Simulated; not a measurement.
**Excited configurations of Tb**

Aim: excitation energies and quantum defects of the outer electron of Tb, by total-energy differences.

Method: Dirac Kohn-Sham, LDA (Slater exchange, Perdew-Wang correlation), spin-unpolarised, spherical densities, point nucleus; open shells fill j = l - 1/2 first. Code: a radial shooting solver on a logarithmic mesh, Libxc functionals.

## (1) The atom as given

| Quantity | Value |
| --- | --- |
| element | terbium (Z = 65) |
| charge | 0 |
| electrons | 65 |
| configuration | [Xe] 4f9 6s2 |

## (2) Ground configuration: [Xe] 4f9 6s2

Input:

```text
Z 65
configuration [Xe] 4f9 6s2
relativity Dirac
functional lda,pw
spin unpolarised
j_filling energy
nucleus point
c 137.035999084
```

## (3) The ion: [Xe] 4f9 6s1

Input: that of step 2 with these lines changed.

```diff
@@ -1,3 +1,3 @@
 Z 65
-configuration [Xe] 4f9 6s2
+configuration [Xe] 4f9 6s1
 relativity Dirac
```

## (4) Outer electron in 5d: [Xe] 4f9 6s1 5d1

Input: that of step 3 with these lines changed.

```diff
@@ -1,3 +1,3 @@
 Z 65
-configuration [Xe] 4f9 6s1
+configuration [Xe] 4f9 6s1 5d1
 relativity Dirac
```

## (5) Outer electron in 6p: [Xe] 4f9 6s1 6p1

Input: that of step 4 with these lines changed.

```diff
@@ -1,3 +1,3 @@
 Z 65
-configuration [Xe] 4f9 6s1 5d1
+configuration [Xe] 4f9 6s1 6p1
 relativity Dirac
```

## (6) Outer electron in 6f: [Xe] 4f9 6s1 6f1

Input: that of step 5 with these lines changed.

```diff
@@ -1,3 +1,3 @@
 Z 65
-configuration [Xe] 4f9 6s1 6p1
+configuration [Xe] 4f9 6s1 6f1
 relativity Dirac
```

## (7) Outer electron in 7s: [Xe] 4f9 6s1 7s1

Input: that of step 6 with these lines changed.

```diff
@@ -1,3 +1,3 @@
 Z 65
-configuration [Xe] 4f9 6s1 6f1
+configuration [Xe] 4f9 6s1 7s1
 relativity Dirac
```

## (8) Outer electron in 7p: [Xe] 4f9 6s1 7p1

Input: that of step 7 with these lines changed.

```diff
@@ -1,3 +1,3 @@
 Z 65
-configuration [Xe] 4f9 6s1 7s1
+configuration [Xe] 4f9 6s1 7p1
 relativity Dirac
```

## (9) Outer electron in 7f: [Xe] 4f9 6s1 7f1

Input: that of step 8 with these lines changed.

```diff
@@ -1,3 +1,3 @@
 Z 65
-configuration [Xe] 4f9 6s1 7p1
+configuration [Xe] 4f9 6s1 7f1
 relativity Dirac
```

What does the calculation give? Wanted: for each run, outer orbital; excitation; binding; n*; quantum defect; <r>.

The runs gave:

| outer orbital | excitation (eV) | binding (eV) | n* | quantum defect | <r> (bohr) |
| --- | --- | --- | --- | --- | --- |
| 5d | 2.382 | 3.988 | 1.847 | 3.153 | 3.678 |
| 6p | 2.536 | 3.834 | 1.884 | 4.116 | 5.398 |
| 6f | 5.717 | 0.653 | 4.564 | 1.436 | 28.29 |
| 7s | 4.169 | 2.201 | 2.486 | 4.514 | 9.919 |
| 7p | 4.731 | 1.639 | 2.881 | 4.119 | 12.54 |
| 7f | 5.894 | 0.476 | 5.348 | 1.652 | 42.39 |

In words: Binding is E(ion) − E, and n* = 1/√(2·binding) in atomic units. The Δ-SCF energy to the ion that was run is 6.370 eV (NIST's first ionisation energy, to the ion's ground state: 5.864 eV, measured). Mean quantum defects: d 3.15, p 4.12, f 1.54, s 4.51. They fall with l, since high-l orbitals stay out of the core. Self-interaction in the functional shifts them, so they are the method's values and not measured ones. Spin polarisation and multiplet splitting are left out, so open shells lie too high by an amount that depends on their filling.

**Sources of the measured values.**

From NIST: ionisation energy of Tb 5.8638 ± 0.0006 eV.

Cost: 8 timed runs behind this took 0.22 to 0.3 s of wall time each (median 0.26 s), on one thread (processor not recorded).
